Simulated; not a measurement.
# C2H8InNO: a spread of methods and bases

How do the results and run time of C2H8InNO respond when the settings are drawn wide?

Method: the settings change from run to run; program: unnamed code, Gaussian basis.

## (1) The molecule

The structure was relaxed beforehand with PBE0-D4 in a triple-zeta def2 set. In takes a core potential in def2 sets; no spin-orbit term is included.

13 atoms, charge 0, spin multiplicity 1.

Atoms are counted from 1 here; the program's logs count them from 0.

Bond lengths: C1–N2 1.440 Å, C1–H6 1.101 Å, C1–H7 1.101 Å, C1–H8 1.092 Å, N2–C3 1.437 Å, N2–In4 1.999 Å, C3–H9 1.102 Å, C3–H10 1.102 Å, C3–H11 1.093 Å, In4–O5 1.992 Å, In4–H12 1.698 Å, O5–H13 0.959 Å. Angles: N2–C1–H6 111.5°, N2–C1–H7 111.5°, N2–C1–H8 110.8°, H6–C1–H7 107.0°, H6–C1–H8 107.9°, H7–C1–H8 107.9°, C1–N2–C3 113.4°, C1–N2–In4 121.7°, C3–N2–In4 124.9°, N2–C3–H9 111.8°, N2–C3–H10 111.8°, N2–C3–H11 111.3°, H9–C3–H10 106.8°, H9–C3–H11 107.4°, H10–C3–H11 107.4°, N2–In4–O5 106.0°, N2–In4–H12 129.1°, O5–In4–H12 125.0° and more.

## (2) PBEsol/def2-SVPD

This run has D3(BJ) with three-body dispersion, relativity set to none.

Contents of in.yaml:

```yaml
crystal:
  periodic: [false, false, false]
  atoms:
    - {symbol: C, position_ang: [-0.313999, 0.283520, 1.370144]}
    - {symbol: N, position_ang: [0.196765, -0.249108, 0.133643]}
    - {symbol: C, position_ang: [1.093629, -1.356228, 0.317789]}
    - {symbol: In, position_ang: [-0.326269, 0.518776, -1.636412]}
    - {symbol: O, position_ang: [-1.579291, 2.014540, -1.236486]}
    - {symbol: H, position_ang: [-0.869120, -0.478453, 1.939338]}
    - {symbol: H, position_ang: [0.498252, 0.642648, 2.021270]}
    - {symbol: H, position_ang: [-0.989086, 1.120609, 1.182753]}
    - {symbol: H, position_ang: [0.605591, -2.195362, 0.838474]}
    - {symbol: H, position_ang: [1.971832, -1.075055, 0.920394]}
    - {symbol: H, position_ang: [1.460911, -1.734095, -0.639948]}
    - {symbol: H, position_ang: [0.155749, 0.043042, -3.193362]}
    - {symbol: H, position_ang: [-1.904974, 2.465157, -2.017597]}
basis:
  gaussian: {orbitals: def2-SVPD}
hamiltonian: {xc: {name: PBEsol}, dispersion: d3bjatm, pseudopotentials: {relativity: none}}
output: {forces: true}
```

Launch:

```sh
$ dft run in.yaml --threads 2 --pin off --events-out ev --progress --plain --max-ram 31744MiB --backend cpu
```

Standard output (excerpt; [...] marks lines left out):

```text
Functional definition: PBEsol
  name "PBEsol"
  cite "Perdew et al., Phys. Rev. Lett. 100, 136406 (2008) doi:10.1103/PhysRevLett.100.136406"
  cite "Perdew, Burke & Ernzerhof, Phys. Rev. Lett. 77, 3865 (1996) doi:10.1103/PhysRevLett.77.3865"
  parent pbesol
[...]
1563 factors; their error is unknown
[...]
mean field -10876.04587127 eV, -399.6873137206 hartree, gradient 4.8e-5 eV, S^2 0.000000; 0 other end points of the search recorded, 0 dependent functions left out
[...]
reference -10876.04592965 eV, -399.6873158659 hartree; 28, 28 occupied and 151, 151 virtual orbitals, 1563 factors
Total energy: -10876.15347987 eV, -399.6912682638 hartree
Atom 0 at    -0.313999     0.283520     1.370144 Å, force     0.121310    -0.115415    -0.450710 eV/Å
Atom 1 at     0.196765    -0.249108     0.133643 Å, force     0.070925    -0.110785     0.331421 eV/Å
Atom 2 at     1.093629    -1.356228     0.317789 Å, force    -0.279406     0.354711    -0.177744 eV/Å
Atom 3 at    -0.326269     0.518776    -1.636412 Å, force     0.303797    -0.343808    -0.409031 eV/Å
Atom 4 at    -1.579291     2.014540    -1.236486 Å, force    -0.151984     0.130724     0.773015 eV/Å
Atom 5 at    -0.869120    -0.478453     1.939338 Å, force    -0.275737    -0.390315     0.287266 eV/Å
Atom 6 at     0.498252     0.642648     2.021270 Å, force     0.415273     0.176107     0.329358 eV/Å
Atom 7 at    -0.989086     1.120609     1.182753 Å, force    -0.362192     0.449485    -0.110932 eV/Å
Atom 8 at     0.605591    -2.195362     0.838474 Å, force    -0.255053    -0.419719     0.273772 eV/Å
Atom 9 at     1.971832    -1.075055     0.920394 Å, force     0.440721     0.150418     0.315684 eV/Å
Atom 10 at     1.460911    -1.734095    -0.639948 Å, force     0.195334    -0.203048    -0.483157 eV/Å
Atom 11 at     0.155749     0.043042    -3.193362 Å, force     0.035135    -0.034417    -0.094932 eV/Å
Atom 12 at    -1.904974     2.465157    -2.017597 Å, force    -0.258123     0.356062    -0.584010 eV/Å
Dipole moment:     0.171376    -0.191900    -0.229841 e Å
```

Wall time 3.5 s (2 threads of AMD EPYC 7R13, shared host).

Largest force 0.799 eV/Å, dipole 1.66 D.

## (3) SVWN5/def2-SVPD

in.yaml: that of step 2 with these lines changed.

```diff
@@ -18,3 +18,2 @@
   gaussian: {orbitals: def2-SVPD}
-hamiltonian: {xc: {name: PBEsol}, dispersion: d3bjatm, pseudopotentials: {relativity: none}}
-output: {forces: true}
+hamiltonian: {xc: {name: SVWN5}}
```

The command is unchanged.

Standard output:

```text
Functional definition: SVWN5
  name "SVWN5"
  cite "Dirac, Proc. Camb. Phil. Soc. 26, 376 (1930) doi:10.1017/S0305004100016108"
  cite "Slater, Phys. Rev. 81, 385 (1951) doi:10.1103/PhysRev.81.385"
  cite "Vosko, Wilk & Nusair, Can. J. Phys. 58, 1200 (1980) doi:10.1139/p80-159"
  exchange = slater_x
  correlation = vwn5_c
1563 factors; their error is unknown
mean field evaluation 1: about -10834.3258 eV, gradient 9.8e1 eV
mean field evaluation 2: about -10626.8360 eV, gradient 2.6e2 eV
mean field evaluation 4: about -10853.4936 eV, gradient 3.0e1 eV
mean field evaluation 8: about -10855.4098 eV, gradient 5.0e-1 eV
mean field evaluation 16: about -10855.3459 eV, gradient 1.2e-3 eV
mean field -10855.34593483 eV, -398.9266050873 hartree, gradient 3.9e-5 eV, S^2 0.000000; 0 other end points of the search recorded, 0 dependent functions left out
reference -10855.34598840 eV, -398.9266070560 hartree; 28, 28 occupied and 151, 151 virtual orbitals, 1563 factors
Total energy: -10855.34598840 eV, -398.9266070560 hartree
```

It took 1.6 s on 2 threads of AMD EPYC 7R13, shared host.

## (4) B2GP-PLYP/def2-TZVP

Options: relativity set to scalar.

in.yaml: that of step 3 with these lines changed.

```diff
@@ -17,3 +17,4 @@
 basis:
-  gaussian: {orbitals: def2-SVPD}
-hamiltonian: {xc: {name: SVWN5}}
+  gaussian: {orbitals: def2-TZVP}
+hamiltonian: {xc: {name: B2GP-PLYP}, pseudopotentials: {relativity: scalar}}
+output: {forces: true}
```

Launched as before.

Standard output (excerpt; [...] marks lines left out):

```text
Functional definition: B2GP-PLYP
  name "B2GP-PLYP"
  cite "Karton, Tarnopolsky, Lamère, Schatz & Martin, J. Phys. Chem. A 112, 12868 (2008) doi:10.1021/jp801805p"
  cite "Becke, Phys. Rev. A 38, 3098 (1988) doi:10.1103/PhysRevA.38.3098"
  cite "Lee, Yang & Parr, Phys. Rev. B 37, 785 (1988) doi:10.1103/PhysRevB.37.785"
[...]
1684 factors; integrals over basis functions are off by at most 1.1e-3 eV
[...]
mean field -10895.03059788 eV, -400.3849895551 hartree, gradient 5.3e-6 eV, S^2 0.000000; 0 other end points of the search recorded, 0 dependent functions left out
8 core orbitals not correlated: weight in the atoms' cores, before any rotation towards them, 1.000 or more for the frozen orbitals, at most 0.000 for the correlated occupied ones
reference -10895.03075115 eV, -400.3849951875 hartree; 20, 20 occupied and 194, 194 virtual orbitals, 1684 factors
[...]
Atom 3 at    -0.326269     0.518776    -1.636412 Å, force     0.029714    -0.033965    -0.101733 eV/Å
Atom 4 at    -1.579291     2.014540    -1.236486 Å, force    -0.005894     0.003320     0.064347 eV/Å
Atom 5 at    -0.869120    -0.478453     1.939338 Å, force     0.068784     0.078049    -0.071655 eV/Å
Atom 6 at     0.498252     0.642648     2.021270 Å, force    -0.084012    -0.047389    -0.080183 eV/Å
Atom 7 at    -0.989086     1.120609     1.182753 Å, force     0.076629    -0.095030     0.015422 eV/Å
Atom 8 at     0.605591    -2.195362     0.838474 Å, force     0.046857     0.104394    -0.056521 eV/Å
Atom 9 at     1.971832    -1.075055     0.920394 Å, force    -0.106903    -0.022014    -0.065602 eV/Å
Atom 10 at     1.460911    -1.734095    -0.639948 Å, force    -0.043881     0.045964     0.101150 eV/Å
Atom 11 at     0.155749     0.043042    -3.193362 Å, force    -0.010457     0.011458     0.044357 eV/Å
Atom 12 at    -1.904974     2.465157    -2.017597 Å, force    -0.029178     0.040508    -0.056320 eV/Å
Dipole moment:     0.157685    -0.170254    -0.294996 e Å
```

Run time: 21 s. Hardware: 2 threads of AMD EPYC 7R13, shared host; peak memory 0.83 GiB.

Largest force 0.382 eV/Å, dipole 1.80 D.

## (5) SPW92/def2-SVPD

Options: atoms shaken by 0.03 Å.

Contents of in.yaml:

```yaml
crystal:
  periodic: [false, false, false]
  atoms:
    - {symbol: C, position_ang: [-0.320305, 0.271007, 1.361597]}
    - {symbol: N, position_ang: [0.234693, -0.228078, 0.106494]}
    - {symbol: C, position_ang: [1.130791, -1.283627, 0.327359]}
    - {symbol: In, position_ang: [-0.352438, 0.521082, -1.666664]}
    - {symbol: O, position_ang: [-1.614150, 2.078254, -1.190981]}
    - {symbol: H, position_ang: [-0.839787, -0.518597, 1.935666]}
    - {symbol: H, position_ang: [0.512798, 0.586136, 2.015499]}
    - {symbol: H, position_ang: [-1.003448, 1.117576, 1.175850]}
    - {symbol: H, position_ang: [0.596369, -2.155543, 0.801428]}
    - {symbol: H, position_ang: [1.992148, -1.095334, 0.957090]}
    - {symbol: H, position_ang: [1.495512, -1.721750, -0.643236]}
    - {symbol: H, position_ang: [0.148055, 0.051712, -3.154176]}
    - {symbol: H, position_ang: [-1.899351, 2.489828, -1.966427]}
basis:
  gaussian: {orbitals: def2-SVPD}
hamiltonian: {xc: {name: SPW92}}
```

Launched as before.

Standard output:

```text
Functional definition: SPW92
  name "SPW92"
  cite "Dirac, Proc. Camb. Phil. Soc. 26, 376 (1930) doi:10.1017/S0305004100016108"
  cite "Slater, Phys. Rev. 81, 385 (1951) doi:10.1103/PhysRev.81.385"
  cite "Perdew & Wang, Phys. Rev. B 45, 13244 (1992) doi:10.1103/PhysRevB.45.13244"
  exchange = slater_x
  correlation = pw_c
1563 factors; their error is unknown
mean field evaluation 1: about -10833.3101 eV, gradient 9.8e1 eV
mean field evaluation 2: about -10617.8345 eV, gradient 2.6e2 eV
mean field evaluation 4: about -10852.4851 eV, gradient 3.3e1 eV
mean field evaluation 8: about -10854.7872 eV, gradient 5.4e-1 eV
mean field evaluation 16: about -10854.7227 eV, gradient 1.1e-3 eV
mean field -10854.72270310 eV, -398.9037017435 hartree, gradient 4.5e-5 eV, S^2 0.000000; 0 other end points of the search recorded, 0 dependent functions left out
reference -10854.72275641 eV, -398.9037037026 hartree; 28, 28 occupied and 151, 151 virtual orbitals, 1563 factors
Total energy: -10854.72275641 eV, -398.9037037026 hartree
```

It took 1.5 s on 2 threads of AMD EPYC 7R13, shared host.

## (6) HSE06/def2-TZVP

This run has coordinates scaled by 1.05, a point charge of 0.50 e beside it, high accuracy.

Contents of in.yaml:

```yaml
crystal:
  periodic: [false, false, false]
  atoms:
    - {symbol: C, position_ang: [-0.329698, 0.297696, 1.438652]}
    - {symbol: N, position_ang: [0.206604, -0.261564, 0.140326]}
    - {symbol: C, position_ang: [1.148311, -1.424039, 0.333678]}
    - {symbol: In, position_ang: [-0.342583, 0.544715, -1.718233]}
    - {symbol: O, position_ang: [-1.658256, 2.115267, -1.298311]}
    - {symbol: H, position_ang: [-0.912576, -0.502376, 2.036305]}
    - {symbol: H, position_ang: [0.523164, 0.674780, 2.122334]}
    - {symbol: H, position_ang: [-1.038540, 1.176640, 1.241891]}
    - {symbol: H, position_ang: [0.635870, -2.305130, 0.880397]}
    - {symbol: H, position_ang: [2.070423, -1.128808, 0.966414]}
    - {symbol: H, position_ang: [1.533956, -1.820800, -0.671946]}
    - {symbol: H, position_ang: [0.163536, 0.045194, -3.353030]}
    - {symbol: H, position_ang: [-2.000222, 2.588414, -2.118476]}
basis:
  gaussian: {orbitals: def2-TZVP, point_charges: [{charge: 0.50, position_ang: [5.022, 0.392, 0.607]}]}
hamiltonian: {xc: {name: HSE06}}
accuracy: high
output: {forces: true}
```

Same command.

Standard output (excerpt; [...] marks lines left out):

```text
Functional definition: HSE06
  name "HSE06"
  cite "Heyd, Scuseria & Ernzerhof, J. Chem. Phys. 118, 8207 (2003) doi:10.1063/1.1564060"
  cite "Krukau, Vydrov, Izmaylov & Scuseria, J. Chem. Phys. 125, 224106 (2006) doi:10.1063/1.2404663"
  cite "Heyd & Scuseria, J. Chem. Phys. 120, 7274 (2004) doi:10.1063/1.1668634"
  cite "Ernzerhof & Perdew, J. Chem. Phys. 109, 3313 (1998) doi:10.1063/1.476928"
  cite "Perdew, Burke & Ernzerhof, Phys. Rev. Lett. 77, 3865 (1996) doi:10.1103/PhysRevLett.77.3865"
  parent pbe
[...]
  # The whole range is PBE's own exchange, as in plane waves. The composition of these papers is wPBEh.
[...]
4371 factors; integrals over basis functions are off by at most 6.1e-8 eV
134 factors; integrals over basis functions are off by at most 1.5e-9 eV
[...]
Atom 3 at    -0.342583     0.544715    -1.718233 Å, force    -0.502605     0.405030     0.718761 eV/Å
Atom 4 at    -1.658256     2.115267    -1.298311 Å, force     0.289015    -0.171665    -1.818824 eV/Å
Atom 5 at    -0.912576    -0.502376     2.036305 Å, force     0.833670     1.076713    -0.896437 eV/Å
Atom 6 at     0.523164     0.674780     2.122334 Å, force    -1.117546    -0.523852    -0.972285 eV/Å
Atom 7 at    -1.038540     1.176640     1.241891 Å, force     1.034272    -1.268682     0.156896 eV/Å
Atom 8 at     0.635870    -2.305130     0.880397 Å, force     0.707364     1.277134    -0.748536 eV/Å
Atom 9 at     2.070423    -1.128808     0.966414 Å, force    -1.208433    -0.335499    -0.757866 eV/Å
Atom 10 at     1.533956    -1.820800    -0.671946 Å, force    -0.610400     0.611362     1.349872 eV/Å
Atom 11 at     0.163536     0.045194    -3.353030 Å, force    -0.220092     0.236844     0.885613 eV/Å
Atom 12 at    -2.000222     2.588414    -2.118476 Å, force     0.792645    -1.091267     1.613243 eV/Å
Dipole moment:     0.000142    -0.185930    -0.393935 e Å
```

It took 25 s on 2 threads of AMD EPYC 7R13, shared host; peak memory 1.6 GiB.

Largest force 2.103 eV/Å, dipole 2.09 D.

(Continued in part 2 of 2.)
